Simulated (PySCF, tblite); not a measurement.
# C₆H₄ClNO₂: geometry, infrared bands and NMR shifts

What infrared bands and NMR shifts should C₆H₄ClNO₂ (`O=[N+]([O-])c1ccccc1Cl`) show?

Programs: tblite 0.8.0 and PySCF 2.14.0, with density-fitted response routines of our own. Each step states its level of theory. These are calculated values for one molecule in the gas phase, unless marked as measured. Atoms are numbered from 0 throughout.

**What was measured.**

From Viesser, Ducati, Tormena, Autschbach, PCCP 2018 (ESI), for a solution: ¹³C shift of C8 in CDCl3 against TMS 127.32 ppm.

The results are compared with them further down.

## 1. The molecule as given

14 atoms, charge 0, multiplicity 1; geometry from: force field or distance geometry start.

Bonds of the start (Å): O0–N1 1.23, N1–O2 1.26, N1–C3 1.44, C3–C4 1.41, C4–C5 1.40, C5–C6 1.40, C6–C7 1.41, C7–C8 1.40, C8–Cl9 1.72, C8–C3 1.38, C4–H10 1.09, C5–H11 1.09, C6–H12 1.09, C7–H13 1.08.

## 2. Geometry optimisation with GFN2-xTB

What the job is given:

```
{"job": {"kind": "relax", "xc": "GFN2-xTB", "basis": "xTB"}, "charge": 0, "multiplicity": 1}
O      2.856200    -0.144200    -1.131800
N      2.224000    -0.536400    -0.146200
O      2.699000    -1.249500     0.774400
C      0.827900    -0.196300    -0.059600
C     -0.103700    -1.237700    -0.220700
C     -1.467600    -0.938800    -0.162500
C     -1.876600     0.376000     0.080900
C     -0.928600     1.396300     0.270800
C      0.437300     1.105500     0.202500
Cl     1.535900     2.402000     0.474200
H      0.219400    -2.258600    -0.418800
H     -2.205300    -1.728500    -0.294500
H     -2.944800     0.605200     0.148400
H     -1.273900     2.404500     0.460700
```

Run with:

```console
> OMP_NUM_THREADS=1 python probes_run.py task.json out
```

This one command runs all jobs of the session in turn.

Output:

```text
step      E/eV     max force
  0    -826.51915    2.932
  1    -826.64743    1.324
  2    -826.67134    0.558
  3    -826.68064    0.459
  4    -826.68663    0.263
  5    -826.68910    0.180
  6    -826.69124    0.130
  7    -826.69273    0.162
  8    -826.69424    0.169
  9    -826.69563    0.114
 10    -826.69679    0.103
 11    -826.69761    0.078
 12    -826.69823    0.078
 13    -826.69893    0.076
 14    -826.69994    0.111
 15    -826.70133    0.129
 16    -826.70286    0.112
 17    -826.70439    0.114
 18    -826.70625    0.121
 19    -826.70874    0.172
 20    -826.71211    0.218
 21    -826.71624    0.216
 22    -826.72077    0.247
 23    -826.72485    0.199
 24    -826.70904    1.339
 25    -826.73021    0.175
 26    -826.73284    0.171
 27    -826.72929    0.929
 28    -826.73909    0.163
 29    -826.74132    0.151
 30    -826.74066    0.777
 31    -826.74671    0.159
 32    -826.74933    0.155
 33    -826.75212    1.135
 34    -826.76366    0.105
 35    -826.76683    0.079
 36    -826.76862    0.285
 37    -826.76958    0.092
 38    -826.77035    0.057
 39    -826.77218    0.074
 40    -826.77274    0.059
 41    -826.77300    0.075
 42    -826.77331    0.108
 43    -826.77365    0.106
 44    -826.77401    0.100
 45    -826.77439    0.079
 46    -826.77474    0.053
 47    -826.77497    0.030
 48    -826.77509    0.029
 49    -826.77519    0.035
 50    -826.77528    0.040
 51    -826.77533    0.019
 52    -826.77535    0.015
 53    -826.77536    0.007
```

The steps of the relaxation: (not every step is listed) (the energy doesn't fall at every step)

| step | energy from step 0 (eV) | largest force (eV/Å) |
| --- | --- | --- |
| 0 | 0.0000 | 2.9317 |
| 1 | -0.1283 | 1.3240 |
| 2 | -0.1522 | 0.5581 |
| 3 | -0.1615 | 0.4588 |
| 4 | -0.1675 | 0.2634 |
| 5 | -0.1700 | 0.1804 |
| 6 | -0.1721 | 0.1300 |
| 7 | -0.1736 | 0.1622 |
| 8 | -0.1751 | 0.1685 |
| 12 | -0.1791 | 0.0782 |
| 16 | -0.1837 | 0.1120 |
| 20 | -0.1930 | 0.2181 |
| 24 | -0.1899 | 1.3389 |
| 28 | -0.2199 | 0.1630 |
| 32 | -0.2302 | 0.1550 |
| 36 | -0.2495 | 0.2846 |
| 40 | -0.2536 | 0.0589 |
| 44 | -0.2549 | 0.0998 |
| 48 | -0.2559 | 0.0287 |
| 49 | -0.2560 | 0.0348 |
| 50 | -0.2561 | 0.0404 |
| 51 | -0.2562 | 0.0191 |
| 52 | -0.2562 | 0.0147 |
| 53 | -0.2562 | 0.0071 |

Distances of close pairs at the start and the end, largest changes first:

| bond | before (Å) | after (Å) | change (Å) |
| --- | --- | --- | --- |
| N1–O2 | 1.258 | 1.212 | -0.045 |
| O0–N1 | 1.235 | 1.208 | -0.027 |
| C6–C7 | 1.406 | 1.382 | -0.024 |
| C4–C5 | 1.397 | 1.379 | -0.019 |
| C6–H12 | 1.095 | 1.079 | -0.016 |
| C3–C4 | 1.407 | 1.393 | -0.014 |
| C3–C8 | 1.384 | 1.397 | +0.013 |
| C5–H11 | 1.089 | 1.078 | -0.010 |

The next job starts from the end point, and lists it.

## 3. Infrared spectrum with GFN2-xTB

What the job is given:

```
{"job": {"kind": "ir", "xc": "GFN2-xTB", "basis": "xTB"}, "charge": 0, "multiplicity": 1}
O      3.015761     0.258710    -0.542224
N      2.225741    -0.563747    -0.142960
O      2.507599    -1.699610     0.173240
C      0.832023    -0.192213    -0.049116
C     -0.104099    -1.219483    -0.138901
C     -1.453620    -0.942593    -0.080162
C     -1.875348     0.369383     0.084661
C     -0.953226     1.392683     0.195678
C      0.410678     1.128311     0.124354
Cl     1.515062     2.432746     0.301900
H      0.259044    -2.229049    -0.260951
H     -2.172738    -1.741941    -0.160440
H     -2.929223     0.596075     0.132607
H     -1.278332     2.410255     0.340150
```

Output:

```text
mode    cm-1     km/mol
  1      49.9      0.29
  2     111.1      1.39
  3     191.0      2.29
  4     199.9      0.50
  5     288.7      2.27
  6     342.3      0.96
  7     390.2      0.47
  8     451.2      0.64
  9     458.1      5.85
 10     563.6      0.34
 11     632.7      6.13
 12     655.0      9.03
 13     707.5     11.43
 14     735.0     53.61
 15     798.3     10.37
 16     826.2     60.14
 17     883.8      0.54
 18     920.9      1.18
 19     929.7      0.10
 20    1021.0     26.76
 21    1087.3      0.75
 22    1139.7     33.11
 23    1165.9     23.97
 24    1176.2      3.71
 25    1231.3      2.94
 26    1320.3     44.40
 27    1334.2    368.59
 28    1408.5      2.92
 29    1428.5     26.54
 30    1562.9      6.43
 31    1576.1     30.38
 32    1668.2    389.57
 33    3095.9      2.07
 34    3098.4      4.89
 35    3111.6     13.91
 36    3115.8      2.26
```

The strongest bands and the atoms that carry them (share of the mass-weighted mode):

| cm⁻¹ | km/mol | atoms |
| --- | --- | --- |
| 735 | 53.6 | N1 41 %, C3 15 % |
| 826 | 60.1 | N1 26 %, O0 22 %, O2 21 %, C5 10 % |
| 1021 | 26.8 | C8 37 %, C4 18 %, C3 12 % |
| 1140 | 33.1 | H10 23 %, C8 22 %, C3 16 %, C7 11 % |
| 1320 | 44.4 | C7 19 %, C5 16 %, C3 15 %, C8 14 % |
| 1334 | 368.6 | N1 41 %, O2 23 %, O0 22 % |
| 1576 | 30.4 | C4 28 %, C7 24 %, C6 19 %, C3 10 % |
| 1668 | 389.6 | N1 65 %, O0 18 %, O2 16 % |

## 4. Nuclear shieldings: PBE0/pcSseg-1

Settings changed since step 3:

```diff
@@ -1,2 +1,2 @@
-{"job": {"kind": "ir", "xc": "GFN2-xTB", "basis": "xTB"}, "charge": 0, "multiplicity": 1}
+{"job": {"kind": "nmr", "xc": "PBE0", "basis": "pcSseg-1"}, "charge": 0, "multiplicity": 1}
 O      3.015761     0.258710    -0.542224
```

With the program's defaults for keys left out, this is: GIAO PBE0/pcSseg-1 NMR shielding, non-relativistic, gas phase.

Output:

```text
coarse grid: 13856 points
cycle   1  E = -895.2980316868  dE =  2.388e+00  |g| = 1.190e+00  |ddm| = 4.160e+00
cycle   2  E = -894.6732630707  dE =  6.248e-01  |g| = 2.275e+00  |ddm| = 2.666e+00
cycle   3  E = -895.5533580028  dE = -8.801e-01  |g| = 1.503e-01  |ddm| = 1.919e+00
cycle   4  E = -895.5542307827  dE = -8.728e-04  |g| = 1.329e-01  |ddm| = 2.892e-01
cycle   5  E = -895.5587526647  dE = -4.522e-03  |g| = 2.842e-02  |ddm| = 1.579e-01
cycle   6  E = -895.5588918831  dE = -1.392e-04  |g| = 1.341e-02  |ddm| = 2.847e-02
cycle   7  E = -895.5589229343  dE = -3.105e-05  |g| = 4.736e-03  |ddm| = 1.245e-02
cycle   8  E = -895.5589272280  dE = -4.294e-06  |g| = 1.222e-03  |ddm| = 4.265e-03
final grid: 133896 points
cycle   9  E = -895.6364584422  dE = -2.079e-05  |g| = 1.364e-02  |ddm| = 5.151e-02
cycle  10  E = -895.6363975770  dE =  6.087e-05  |g| = 2.294e-02  |ddm| = 3.084e-02
cycle  11  E = -895.6364923082  dE = -9.473e-05  |g| = 2.386e-03  |ddm| = 1.956e-02
cycle  12  E = -895.6364932697  dE = -9.614e-07  |g| = 1.047e-03  |ddm| = 2.469e-03
cycle  13  E = -895.6364934662  dE = -1.965e-07  |g| = 3.674e-04  |ddm| = 9.759e-04
cycle  14  E = -895.6364934920  dE = -2.573e-08  |g| = 8.084e-05  |ddm| = 3.439e-04
cycle  15  E = -895.6364934934  dE = -1.476e-09  |g| = 3.151e-05  |ddm| = 1.140e-04
cycle  16  E = -895.6364934937  dE = -2.319e-10  |g| = 8.261e-06  |ddm| = 3.909e-05
converged SCF energy = -895.6364934937

GIAO shielding tensors (ppm)
atom      isotropic    diamagn.    paramagn.     s11        s22        s33       span
  0 O     -325.325     396.931    -722.257   -708.407   -461.542    193.972    902.379
  1 N     -126.100     309.358    -435.459   -272.999   -156.939     51.637    324.636
  2 O     -306.935     397.994    -704.929   -645.149   -442.476    166.820    811.969
  3 C       36.835     252.445    -215.610    -37.375     30.497    117.382    154.757
  4 C       51.186     252.509    -201.322    -43.196     24.681    172.074    215.270
  5 C       54.873     253.651    -198.778    -49.965     36.716    177.868    227.833
  6 C       46.990     254.098    -207.108    -63.907     29.958    174.919    238.826
  7 C       49.202     249.827    -200.625    -48.089     40.751    154.944    203.034
  8 C       43.249     251.479    -208.230    -33.674     29.308    134.112    167.786
  9 Cl     698.904    1145.104    -446.200    493.803    682.882    920.027    426.224
 10 H       23.045      29.867      -6.822     19.079     23.518     26.539      7.460
 11 H       24.080      29.957      -5.877     20.746     24.879     26.615      5.869
 12 H       23.897      29.434      -5.537     20.650     24.228     26.813      6.163
 13 H       23.896      29.972      -6.075     19.528     23.258     28.903      9.375
```

It took 26 s on 1 thread, shared host.

The references, computed at this level on geometries of the same kind, shield at (ppm): ¹H TMS 31.72, ¹³C TMS 186.9, ¹⁵N NH3 267.7, ¹⁷O H2O 336.1, ³⁵Cl HCl 950. Their shielding less the atom's gives the shift. The references are single molecules in the gas phase, so shifts against H2O, NH3, PH3, H3PO4 or CFCl3 are not on the usual liquid scales and can be off by tens of ppm. Atoms listed in one row are averaged.

| atoms | environment | σ (ppm) | δ (ppm) | δ scaled to CDCl3 | measured |
| --- | --- | --- | --- | --- | --- |
| C3 | aromatic carbon bearing nitrogen | 36.8 | 150.1 | 144.6 | – |
| C8 | aromatic carbon bearing chlorine | 43.2 | 143.7 | 138.3 | 127.3 |
| C6 | aromatic CH | 47.0 | 139.9 | 134.7 | – |
| C7 | aromatic CH | 49.2 | 137.7 | 132.5 | – |
| C4 | aromatic CH | 51.2 | 135.7 | 130.6 | – |
| C5 | aromatic CH | 54.9 | 132.1 | 127.0 | – |
| H10 | hydrogen on an aromatic CH | 23.05 | 8.67 | 8.28 | – |
| H13 | hydrogen on an aromatic CH | 23.90 | 7.82 | 7.48 | – |
| H12 | hydrogen on an aromatic CH | 23.90 | 7.82 | 7.48 | – |
| H11 | hydrogen on an aromatic CH | 24.08 | 7.64 | 7.31 | – |
| O0, O2 | oxygen bonded to N | -316.1 | 652.2 | – | – |
| N1 | nitro nitrogen | -126.1 | 393.8 | – | – |
| Cl9 | chlorine bonded to C | 699 | 251 | – | – |

The scaled column applies a straight-line fit of computed shieldings to shifts measured in CDCl3, with any fitted terms for Cl, Br or S neighbours (root-mean-square error 0.16 ppm for H, 1.9 ppm for C).

Measured values: solution, CDCl3; Viesser, Ducati, Tormena, Autschbach, PCCP 2018 (ESI), against TMS.

The run also stored atomic charges by several schemes (e):

| atoms | Mulliken | IAO | Hirshfeld | ESP fit |
| --- | --- | --- | --- | --- |
| O0, O2 | -0.30 | -0.38 | -0.18 | -0.40 |
| N1 | 0.22 | 0.57 | 0.24 | 0.62 |
| C3 | 0.25 | 0.01 | 0.01 | 0.38 |
| C4 | -0.03 | -0.13 | -0.04 | -0.42 |
| C5 | -0.05 | -0.15 | -0.04 | 0.03 |
| C6 | -0.05 | -0.12 | -0.02 | -0.27 |
| C7 | 0.04 | -0.15 | -0.05 | 0.12 |
| C8 | -0.23 | -0.01 | 0.02 | -0.32 |
| Cl9 | 0.00 | 0.03 | 0.00 | 0.02 |

Mayer bond orders: O0–N1 1.58, N1–O2 1.57, N1–C3 0.77, C3–C4 1.41, C4–C5 1.45, C5–C6 1.41, C6–C7 1.45, C7–C8 1.38, C8–Cl9 1.22, C8–C3 1.21.

Ring of atoms C3, C4, C5, C6, C7, C8: NICS(0) -9.5, NICS(1) -10.9, NICS(1)zz -26.0 ppm (means of both faces).

## 5. Results

```
                                                               quantity                                         value
                              strongest single infrared mode (GFN2-xTB)                         1668 cm⁻¹, 390 km/mol
                                           zero-point energy (GFN2-xTB)                                 56.7 kcal/mol
                                 ¹³C shifts against TMS (PBE0/pcSseg-1)  150.1, 143.7, 139.9, 137.7, 135.7, 132.1 ppm
                                  ¹H shifts against TMS (PBE0/pcSseg-1)                    8.67, 7.82, 7.82, 7.64 ppm
¹⁷O shifts against H2O (PBE0/pcSseg-1, means over atoms taken as alike)                                     652.2 ppm
                                 ¹⁵N shifts against NH3 (PBE0/pcSseg-1)                                     393.8 ppm
                                ³⁵Cl shifts against HCl (PBE0/pcSseg-1)                                       251 ppm
                               measured, and computed on the same scale                         C8 δ 127.3, 143.7 ppm
```

In words: Over 53 steps the energy fell by 0.256 eV; of the close pairs, N1–O2 changed most, 1.258 to 1.212 Å. All 36 modes are real, so the xTB geometry is a minimum. The strongest single mode, at 1668 cm⁻¹, moves mainly N1. GFN2-xTB is a fitted tight-binding method: band positions and strengths are rough. Its intensities can rank the bands wrongly. At PBE0/pcSseg-1: The widest tensor belongs to O0, O2: span 857 ppm, with a paramagnetic part of -714 ppm. The one measured ¹³C shift is missed by +16.4 ppm (computed less measured, unscaled). Vibration, temperature and solvent are missing from the calculation, and it holds one conformer, so part of the miss against the measured shifts is not the functional's. NICS(1)zz of -26 ppm above the planar ring from C3 marks a diatropic (aromatic) ring current.
